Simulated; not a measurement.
# LaS (111): surface energy and levels

The task, for LaS: cut the (111) surface, relax it and get its surface energy and levels.

Method: DFT PBE, scalar-relativistic, plane waves, PAW.

2 further runs of the same task are left out: 2 set aside as unsound or not needed.

### Step 1. The system as given

It takes space group Fm-3m (No. 225, cubic). Conventional cell: a = 5.883 Å, b = 5.883 Å, c = 5.883 Å, α = 90.00°, β = 90.00°, γ = 90.00°. Around La (site symmetry m-3m) lie 6 S at 2.94 Å. Around S (site symmetry m-3m) lie 6 La at 2.94 Å.

As a file:

```xyz
2
Lattice="0.0000 2.9416 2.9416 2.9416 0.0000 2.9416 2.9416 2.9416 0.0000" Properties=species:S:1:pos:R:3 pbc="T T T"
La    0.0000    0.0000    0.0000
S     2.9416    2.9416    2.9416
```

This cell was relaxed beforehand with the same method: volume 25.45 Å³/atom, gap on the mesh none (metal).

### Step 2. Bulk reference on the slab's mesh

Input file input.yaml:

```yaml
crystal:
  lattice:
    - [4.1600002044, 0.0, 0.0]
    - [-2.0800001022, 3.6026658567, 0.0]
    - [2.0800001022, 1.2008886189, 3.3966259435]
  atoms:
    - { symbol: La, position: [0.0, 0.0, 0.0] }
    - { symbol: S, position: [0.0, 0.5, 0.5] }
basis:
  ecutwfc: 420
kpoints:
  mp_grid: { grid: [9, 9, 10] }
hamiltonian:
  xc: pbe
scf:
  occupations: { method: gaussian, width: 0.1 }
output:
  forces: true
  stress: true
  eigenvalues: true
  write_density: true
  write_potential: true
  elf: true
  volumetric_format: npy
```

The run is started by

```
dft run input.yaml --threads 1 --pin off --max-ram 2560MiB --backend cpu --events-out ev --progress --plain --runs-dir out
```

Standard output, cut to the lines that bear on the results:

```text
Warning: crystal.symmetry: narrowed to the stabiliser of the k-point mesh — unitary ops 48 → 4; excluded 44 operations that carry a point of the 9×9×10 mesh (shift [0, 0, 0]) off the mesh (the run samples exactly the mesh kpoints.mp_grid names, as under crystal.symmetry.detect: false, and [...]
Warning: RAYON_NUM_THREADS=1 ignored (pool sized by the plan → 1); use --threads N
[...]
Pseudopotentials: kind: paw
Pseudopotential: La, paw, valence charge 11, recommended cutoff 420 eV (normal), La.paw
Pseudopotential: S, paw, valence charge 6, recommended cutoff 420 eV (normal), S.paw
Functional definition: PBE
[...]
Crystal: 2 atoms, lattice volume = 50.906 Å³
Basis set: ecut = 420 eV, 965 PW (Γ), exchange–correlation on 60×60×60 points (8 copies of the dense FFT grid, shifted against one another)
[...]
SCF iter   6: F=-7156.505948 eV  HF=-7156.505948 eV  |F-HF|=3.50e-9  |Δ(HF+E_count)|=   8.28e-8  Δρ=2.94e-6  dr2=3.94e-9  ethr=4.84e-10  ⟨swp⟩=6.8  Hψ=18627  notcnv=0
[...]
SCF converged after 6 iterations
Free energy (F): -7156.505948 eV
[...]
E sigma→0 (E₀):  -7156.503342 eV
Entropy (-TS):   -0.005212 eV (-2.606 meV/atom)
Fermi energy:    11.560628 eV
[...]
--- Forces (eV/Å), atoms counted from 1 ---
  atom   1  La     0.00000000     0.00000000     0.00000000
  atom   2  S      0.00000000     0.00000000     0.00000000
[...]
--- Stress (GPa, compression-positive) ---
       -0.061846      -0.015704      -0.081034
       -0.015704      -0.043713      -0.046785
       -0.081034      -0.046785       0.007598
  P = ⅓ Tr σ = -0.0327 GPa (-0.327 kbar)
--- Band table (eV; the first three rows and the last of 230) ---
  k-point 0: bands = ["-21.5524", "-5.0708", "-5.0702", "-5.0648", "-2.3365", "8.2868", "8.2873", "8.2902", "11.7670", "11.7696", "11.7698", "12.7165", "12.7206"]
[...]
```

Wall time 11 s (1 thread of Arm Neoverse V1, shared host); peak memory 0.43 GiB.

The bulk reference has the slab's in-plane cell, mesh and smearing. Its energy with the smearing taken to zero: -3578.2517 eV/atom.

### Step 3. The (111) slab

Miller indices refer to the conventional cell of the relaxed bulk, Fm-3m (No. 225): a = 5.883 Å, b = 5.883 Å, c = 5.883 Å, α = 90.00°, β = 90.00°, γ = 90.00°.

The slab is a (111) slab, 11.9 Å thick as cut, with 15 Å of vacuum; its outer planes are La (top) and S (bottom).

The slab as cut. Layers, bottom to top:

```
plane  atoms per cell  height over the lowest (Å)
    1               S                        0.00
    2              La                        1.70
    3               S                        3.40
    4              La                        5.09
    5               S                        6.79
    6              La                        8.49
    7               S                       10.19
    8              La                       11.89
```

### Step 4. The slab as cut, atoms at the bulk's places

A dipole layer in the vacuum cancels the field that periodic copies would set up if the slab's two faces differ.

Input file input.yaml:

```yaml
crystal:
  lattice:
    - [4.1600002044, 0.0, 0.0]
    - [-2.0800001022, 3.6026658567, 0.0]
    - [0.0, 0.0, 26.8881908023]
  atoms:
    - { symbol: S, position: [0.3333333333, 0.6666666667, 0.2789328615] }
    - { symbol: La, position: [0.6666666667, 0.3333333333, 0.342094901] }
    - { symbol: S, position: [0.0, 0.0, 0.4052569406] }
    - { symbol: La, position: [0.3333333333, 0.6666666667, 0.4684189802] }
    - { symbol: S, position: [0.6666666667, 0.3333333333, 0.5315810198] }
    - { symbol: La, position: [0.0, 0.0, 0.5947430594] }
    - { symbol: S, position: [0.3333333333, 0.6666666667, 0.657905099] }
    - { symbol: La, position: [0.6666666667, 0.3333333333, 0.7210671385] }
basis:
  ecutwfc: 420
kpoints:
  mp_grid: { grid: [9, 9, 1] }
hamiltonian:
  xc: pbe
scf:
  occupations: { method: gaussian, width: 0.1 }
output:
  forces: true
  stress: true
  eigenvalues: true
  write_density: true
  write_potential: true
  elf: true
  volumetric_format: npy
efield:
  axis: 3
  dipole_correction: true
```

The run is started by

```
dft run input.yaml --threads 1 --pin off --max-ram 2560MiB --backend cpu --events-out ev --progress --plain --runs-dir out
```

Standard output:

```text
Warning: RAYON_NUM_THREADS=1 ignored (pool sized by the plan → 1); use --threads N
Engine: dft, aarch64-unknown-linux-gnu
Pseudopotentials: kind: paw
Pseudopotential: S, paw, valence charge 6, recommended cutoff 420 eV (normal), S.paw
Pseudopotential: La, paw, valence charge 11, recommended cutoff 420 eV (normal), La.paw
Functional definition: PBE
  parameter kappa = 0.804
  parameter beta = 0.06672455060314922
  exchange = pbe_x(kappa = kappa, mu = beta*pi^2/3)
  correlation = pbe_c(beta = beta)
Crystal: 8 atoms, lattice volume = 402.976 Å³
Basis set: ecut = 420 eV, 7775 PW (Γ), exchange–correlation on 60×60×360 points (8 copies of the dense FFT grid, shifted against one another)
Bands: 42, of which v1, the nominal top of the filled ones, is band 34 counted from 1 (33 counted from 0)
Symmetry: 6 space group operations
Space group: P3m1 (ITA 156), of the structure as read, at distance tolerance 7.4e-5 Å
k-points: 12 of 81 (time reversal used)
Non-local potential: S, projectors of the file, l = 0: 2, l = 1: 2, l = 2: 2
Non-local potential: La, projectors of the file, l = 0: 3, l = 1: 2, l = 2: 2, l = 3: 3
PAW form: soft (Blöchl's): semilocal exchange-correlation on the pseudo side does not see the compensation charge
PAW one-centre angular grid: S, 110 points (default); XC on 64 Gauss nodes
PAW one-centre angular grid: La, 590 points (default); XC on 64 Gauss nodes
Initial density: superposition of atomic densities (neutral atoms: chi_scale 0, normalization atom), corrected by the library's trained network
Initial wavefunctions: pseudopotential atomic-orbital guess
Functional: x = pbe(κ = 0.804, μ = 0.2195149727645171), c = pbe(β = 0.06672455060314922)
SCF iter   1: F=—  HF=-28623.104866 eV  |F-HF|=—  |Δ(HF+E_count)|=         —  Δρ=2.03e-3  dr2=6.18e-2  ethr=1.77e-3  p=0.312 e·Å  D=1.40e-1 V/Å  ΔV_dip=-3.77 eV  dr2_dipole=3.83e-4  V_vac-E_F(+/−)=3.08/6.85 eV  ⟨swp⟩=8.3  Hψ=2737  notcnv=0
efield: sawtooth ramp at fractional position 0.9500 (placed from the atoms, in the widest stretch of the axis that holds none; the zero of the levels goes with the place), width 0.1000; the density the first Hamiltonian is built on has a dipole p = 0.312 e·Å; the dipole correction subtracts the counter field D = 1.40e-1 V/Å, which shifts the + side's vacuum level by -3.77 eV against the − side's; the planar-averaged density in the ramp window peaks in size at 6.0e-5 e/Å³
preconditioner: auto → LDOS  [metal: Δε(μ)=0.075 eV  Ē_g=10.655 eV  σ=0.100 eV  W_gap=0.38  n_scr=70 (ndim 8)  ℏωp=14.3 eV  f_vac=0.415  D(μ)=4.07/eV (n_scr^D=10)  β→1.0]
SCF iter   2: F=—  HF=-28623.099399 eV  |F-HF|=—  |Δ(HF+E_count)|=   5.47e-3  Δρ=1.50e-3  dr2=4.23e-2  ethr=9.08e-5  p=0.322 e·Å  D=1.45e-1 V/Å  ΔV_dip=-3.89 eV  dr2_dipole=1.41e-2  V_vac-E_F(+/−)=3.16/7.05 eV  ⟨swp⟩=3.7  Hψ=1172  notcnv=0  defer=27
SCF iter   3: F=—  HF=-28623.095316 eV  |F-HF|=—  |Δ(HF+E_count)|=   4.08e-3  Δρ=5.61e-4  dr2=7.94e-3  ethr=6.23e-5  p=0.309 e·Å  D=1.39e-1 V/Å  ΔV_dip=-3.73 eV  dr2_dipole=1.24e-4  V_vac-E_F(+/−)=3.17/6.91 eV  ⟨swp⟩=3.2  Hψ=909  notcnv=0  defer=27
SCF iter   4: F=—  HF=-28623.094711 eV  |F-HF|=—  |Δ(HF+E_count)|=   6.05e-4  Δρ=2.56e-4  dr2=1.17e-3  ethr=1.17e-5  p=0.312 e·Å  D=1.40e-1 V/Å  ΔV_dip=-3.77 eV  dr2_dipole=4.06e-4  V_vac-E_F(+/−)=3.20/6.97 eV  ⟨swp⟩=2.7  Hψ=609  notcnv=0  defer=27
SCF iter   5: F=—  HF=-28623.094562 eV  |F-HF|=—  |Δ(HF+E_count)|=   1.49e-4  Δρ=9.22e-5  dr2=1.14e-4  ethr=1.72e-6  p=0.308 e·Å  D=1.39e-1 V/Å  ΔV_dip=-3.72 eV  dr2_dipole=2.50e-5  V_vac-E_F(+/−)=3.22/6.95 eV  ⟨swp⟩=2.5  Hψ=816  notcnv=0  defer=27
SCF iter   6: F=—  HF=-28623.094557 eV  |F-HF|=—  |Δ(HF+E_count)|=   4.67e-6  Δρ=3.30e-5  dr2=1.69e-5  ethr=1.68e-7  p=0.308 e·Å  D=1.38e-1 V/Å  ΔV_dip=-3.71 eV  dr2_dipole=5.11e-8  V_vac-E_F(+/−)=3.23/6.95 eV  ⟨swp⟩=2.7  Hψ=821  notcnv=0  defer=27
SCF iter   7: F=—  HF=-28623.094186 eV  |F-HF|=—  |Δ(HF+E_count)|=   3.72e-4  Δρ=1.80e-5  dr2=6.37e-6  ethr=2.49e-8  p=0.307 e·Å  D=1.38e-1 V/Å  ΔV_dip=-3.71 eV  dr2_dipole=1.33e-9  V_vac-E_F(+/−)=3.24/6.94 eV  ⟨swp⟩=2.2  Hψ=819  notcnv=0  defer=22
SCF iter   8: F=—  HF=-28623.094186 eV  |F-HF|=—  |Δ(HF+E_count)|=   4.43e-7  Δρ=6.18e-6  dr2=5.30e-7  ethr=9.36e-9  p=0.307 e·Å  D=1.38e-1 V/Å  ΔV_dip=-3.70 eV  dr2_dipole=5.03e-8  V_vac-E_F(+/−)=3.24/6.95 eV  ⟨swp⟩=2.0  Hψ=627  notcnv=0  defer=22
SCF iter   9: F=-28623.094186 eV  HF=-28623.094186 eV  |F-HF|=3.90e-8  |Δ(HF+E_count)|=   4.80e-8  Δρ=2.57e-6  dr2=4.52e-8  ethr=1.47e-10  p=0.306 e·Å  D=1.38e-1 V/Å  ΔV_dip=-3.70 eV  dr2_dipole=4.73e-10  V_vac-E_F(+/−)=3.24/6.95 eV  ⟨swp⟩=26.6  Hψ=5845  notcnv=0
WARN: efield: at this solve's end the planar-averaged density reaches 5.71e-5 e/Å³ inside the ramp window [0.9128, 0.0872] (bound 1e-5 e/Å³); the window's nearer edge stands 5.16 Å from this solve's nearest atom along the axis. Its work functions, free energy, forces, stress, dipole, levels and responses can be off, and this figure does not tell by how much. A short vacuum, a low `basis.ecutwfc` or `basis.ecutrho_ratio` and negative occupations (`scf.occupations.method`) can put density there. See the manual's quickstart, § The vacuum guard
SCF 1 converged in 9 iterations: F = -28623.094186 eV  dr2 = 4.52e-8
WARN: The output density's exchange-correlation potential varies sharply where the density is thin. Do not read a vacuum level from v_tot or v_xc, or from such a field of the output density. On a cell that repeats whose density bears no net charge and no dipole along the vacuum's axis use v_es (v_loc + v_h of the components); under efield.dipole_correction with no amplitude use v_es + v_field, which holds any external_charges[].barrier, or the levels of the report's work_function block, which leave it out; under a non-zero efield.amplitude the vacuum is tilted and has no level; on a cell that repeats and bears such a dipole with no correction it is tilted too, and efield.dipole_correction with no amplitude gives each side of its ramp a level where efield: is served; in a cell that repeats whose density bears a net charge (total_charge, or a fill off its count) it is curved and has none; of a slab under crystal.periodic whose density bears no net charge use v_es, which has a level on each side, short of where the two are joined; of another it falls or rises all the way out and has none; of a slab beside external_charges read slab_vacuum_level instead, which it has where they leave it neutral. The grid or the basis barely resolves most such structure, and the values can differ between equally converged runs; as a rule a tighter scf.convergence.dr2_threshold does not remove it. Where the density itself ripples (under the LDA too) a higher basis.ecutwfc lessens it. The files hold the spikes' plane waves up to the density's cutoff. Files: v_tot_of_output_density and the like, and their columns of v_z.tsv (output.write_potential); v_xc_of_output_density and the like, and their columns of v_comp_z.tsv (output.write_potential_components). Measured: with its Gaussian average of σ = 0.25 Å subtracted twice, the exchange-correlation potential is over 0.1 eV at 8 of the grid points where the equally averaged density (valence and model cores) is under 1e-3 e/Å³, and 0.183 eV at the most among them, at an averaged density of 2.4e-8 e/Å³. See output.write_potential in the manual, Limitations
SCF converged after 9 iterations
Free energy (F): -28623.094186 eV
Harris-Foulkes:  -28623.094186 eV  (|F-HF|=3.90e-8)
Internal energy: -28623.072062 eV  (E = F + TS)
E sigma→0 (E₀):  -28623.083124 eV
Entropy (-TS):   -0.022125 eV (-2.766 meV/atom)
Fermi energy:    3.141494 eV
Dipole field:    D = 0.137571 V/Å  (p = 0.306369 e·Å, saw-weighted, corrected)
Work function:   Φ+ = 3.2453 eV   Φ− = 6.9454 eV
Levels:          The Fermi level and band energies are counted from a zero that moves with the ramp; work functions are not
Vacuum region:   at the solve's end the planar-averaged density reaches 5.71e-5 e/Å³ inside the ramp window [0.9128, 0.0872] (bound 1e-5 e/Å³)
--- Per-component energies (eV) ---
  E_band       = -635.211667
  E_kinetic    = 1194.557215
  E_local      = -32338.297549  (includes V_loc(G=0)·N_el)
  E_nonlocal   = 498.472021
  E_hartree    = 15615.087239
  E_xc         = -946.167344
  E_vxc        = -940.542350  (∫ρ·V_xc dr)
  E_paw        = -24069.610755  (= ΣΔE_a)
  E_vpaw       = -277.298853  (= ΣTr[D̂ρ^β])
  E_aug_tail   = 0.000006  (compensation charges beyond the density's cutoff)
  E_efield     = 0.021074  (sawtooth field / dipole correction)
  E_vefield    = -2.294241  (∫n·V_field dr)
  E_ewald      = 11422.866030
  E_smearing   = -0.022125  (= −TS)
  E_closure    = -0.000000  (closes the sum)
  Σ components = -28623.094186   (vs F -28623.094186, Δ=0.00e0)
--- Forces (eV/Å), atoms counted from 1 ---
  atom   1  S      0.00000000     0.00000000     2.20681805
  atom   2  La    -0.00000000    -0.00000000    -3.13577969
  atom   3  S      0.00000000    -0.00000000     0.59647365
  atom   4  La     0.00000000     0.00000000     0.34666336
  atom   5  S     -0.00000000     0.00000000    -0.04663427
  atom   6  La     0.00000000     0.00000000     0.21668307
  atom   7  S      0.00000000    -0.00000000     0.14820482
  atom   8  La    -0.00000000     0.00000000    -0.33256398
  max |Σ_I F_I| component: 1.35e-4 eV/Å
--- Stress (GPa, compression-positive) ---
       -0.512989       0.000000      -0.000000
        0.000000      -0.512989      -0.000000
       -0.000000       0.000000      -0.974574
  P = ⅓ Tr σ = -0.6669 GPa (-6.669 kbar)
--- Band table (eV; the first three rows and the last of 12) ---
  k-point 0: bands = ["-30.4079", "-29.9750", "-29.8610", "-28.9550", "-14.5806", "-14.2904", "-13.8626", "-13.8626", "-13.7512", "-13.5417", "-13.5417", "-13.4454", "-13.4454", "-12.9738", "-12.4928", "-12.4928", "-10.4388", "-9.8472", "-9.4061", "-7.1249", "-2.2638", "-1.4956", "-1.3513", "-1.3513", "-0.8567", "-0.8567", "-0.5863", "-0.3286", "-0.3286", "1.8790", "2.3082", "2.5090", "2.5090", "3.2760", "3.5097", "3.5783", "3.5783", "3.8722", "4.0722", "4.0749", "4.0749", "4.2739"]
  k-point 1: bands = ["-30.4033", "-29.9693", "-29.8559", "-28.9499", "-14.5450", "-14.2701", "-13.9328", "-13.8764", "-13.7834", "-13.6029", "-13.5605", "-13.5356", "-13.4575", "-12.9397", "-12.5885", "-12.5076", "-10.3092", "-9.8259", "-9.4750", "-7.1228", "-2.1272", "-1.6113", "-1.3142", "-1.1555", "-1.0420", "-0.8479", "-0.5509", "-0.4552", "-0.3674", "1.8525", "2.3780", "2.4573", "2.5002", "3.0393", "3.3388", "3.6351", "3.7093", "3.7819", "4.0898", "4.1409", "4.2617", "4.2878"]
  k-point 2: bands = ["-30.3915", "-29.9548", "-29.8431", "-28.9367", "-14.4703", "-14.2308", "-14.0805", "-13.9670", "-13.9110", "-13.7272", "-13.6169", "-13.6068", "-13.4887", "-12.8911", "-12.7862", "-12.5448", "-10.0745", "-9.8333", "-9.5902", "-7.1010", "-1.8974", "-1.5932", "-1.2967", "-1.2605", "-1.0744", "-0.8371", "-0.6918", "-0.4966", "-0.4185", "1.7836", "2.2919", "2.4490", "2.4951", "2.7165", "3.1910", "3.5651", "3.9547", "4.0081", "4.1002", "4.2573", "4.2869", "4.3272"]
  k-point 11: bands = ["-30.3632", "-29.9199", "-29.8119", "-28.9048", "-14.4135", "-14.2676", "-14.1950", "-14.1392", "-14.1175", "-13.9566", "-13.8105", "-13.7245", "-13.6227", "-13.0318", "-12.9223", "-12.6944", "-9.9085", "-9.8949", "-9.6194", "-7.0103", "-1.6994", "-1.6023", "-1.3600", "-1.1830", "-0.9957", "-0.8987", "-0.8635", "-0.6414", "-0.6320", "1.7178", "2.2275", "2.3807", "3.2495", "3.3074", "3.5867", "3.7889", "3.8628", "4.0298", "4.0455", "4.2385", "4.2871", "4.3272"]
```

It took 39 s on 1 thread of Arm Neoverse V1, shared host; peak memory 0.56 GiB.

This gives work function 3.25 eV (top face), 6.95 eV (bottom face); dipole along +c 0.306 e·Å per cell.

Plane-averaged electrostatic potential energy of an electron across the slab, counted from the Fermi level:

z (Å), V (eV) and a bar:
```
     1.79       6.95 ##############################
     2.39       6.95 ##############################
     2.69       6.95 ##############################
     3.29       6.95 ##############################
     3.59       6.95 ##############################
     4.18       6.94 ##############################
     4.78       6.94 ##############################
     5.08       6.93 ##############################
     5.68       6.85 ##############################
     5.98       6.70 ##############################
     6.57       5.28 ###########################
     7.17      -0.18 #################
     7.47      -1.53 ###############
     8.07      -1.92 ##############
     8.37      -2.79 #############
     8.96      -8.44 ###
     9.26      -8.94 ##
     9.86      -6.18 #######
    10.46      -4.64 #########
    10.76      -5.12 #########
    11.35      -4.69 #########
    11.65      -4.24 ##########
    12.25      -9.44 #
    12.85      -9.77 
    13.15      -7.84 ####
    13.74      -4.39 ##########
    14.04      -5.09 #########
    14.64      -4.96 #########
    15.24      -5.58 ########
    15.54      -8.68 ##
    16.13      -9.85 
    16.43      -8.76 ##
    17.03      -4.09 ##########
    17.63      -5.09 #########
    17.93      -5.02 #########
    18.52      -4.52 ##########
    18.82      -7.58 ####
    19.42     -10.00 
    19.72      -9.61 #
    20.32      -2.93 #############
    20.91       0.95 ###################
    21.21       1.81 #####################
    21.81       2.71 ######################
    22.11       2.92 #######################
    22.71       3.14 #######################
    23.30       3.21 #######################
    23.60       3.23 #######################
    24.20       3.24 #######################
    24.50       3.24 #######################
    25.10       3.25 #######################
```

Density in a lattice plane of the grid's cell (edges 4.16 and 26.89 Å, at 0.333 of the third edge), which holds La and S.

Ten even steps from ' ' (0.00 e/Å³) to '@' (1.66 e/Å³):
```
            
            
            
            
      ==%%==
      **@@**
......      
..::..      
      ==**==
      ::==::
  ..        
......      
      %%%%%%
  ..  ..::..
            
            
            
            
            
            
```
Columns run along the first of these edges and rows up along the second, over one cell in 6 and 20 even steps from the bottom left corner. Atoms in the plane (fractional): La at (0.67, 0.34), S at (0.67, 0.53), La at (0.67, 0.72).

ELF in the same plane.

Ten even steps from ' ' (0.00) to '@' (0.87):
```
            
            
..::..      
::**::      
..--..%%@@%%
..--..@@##@@
++##++::..::
::++::..::..
--  --@@**@@
......%%@@%%
..::..  ..  
**%%**      
..  ..@@  @@
==%%==::##::
++##++      
            
            
            
            
            
```
Columns run along the first of these edges and rows up along the second, over one cell in 6 and 20 even steps from the bottom left corner. Atoms in the plane (fractional): La at (0.67, 0.34), S at (0.67, 0.53), La at (0.67, 0.72).

Both are smooth fields of the valence electrons: close to the nuclei they are not physical.

Maxima of ELF outside the ion cores: 0.89 beside S, off the lines to its neighbours, 0.9 Å from S; 0.87 in the shell around S, 0.9 Å from S; 0.66 outside the outer layer, 3.0 Å from La.

[end of part 1 of 4]
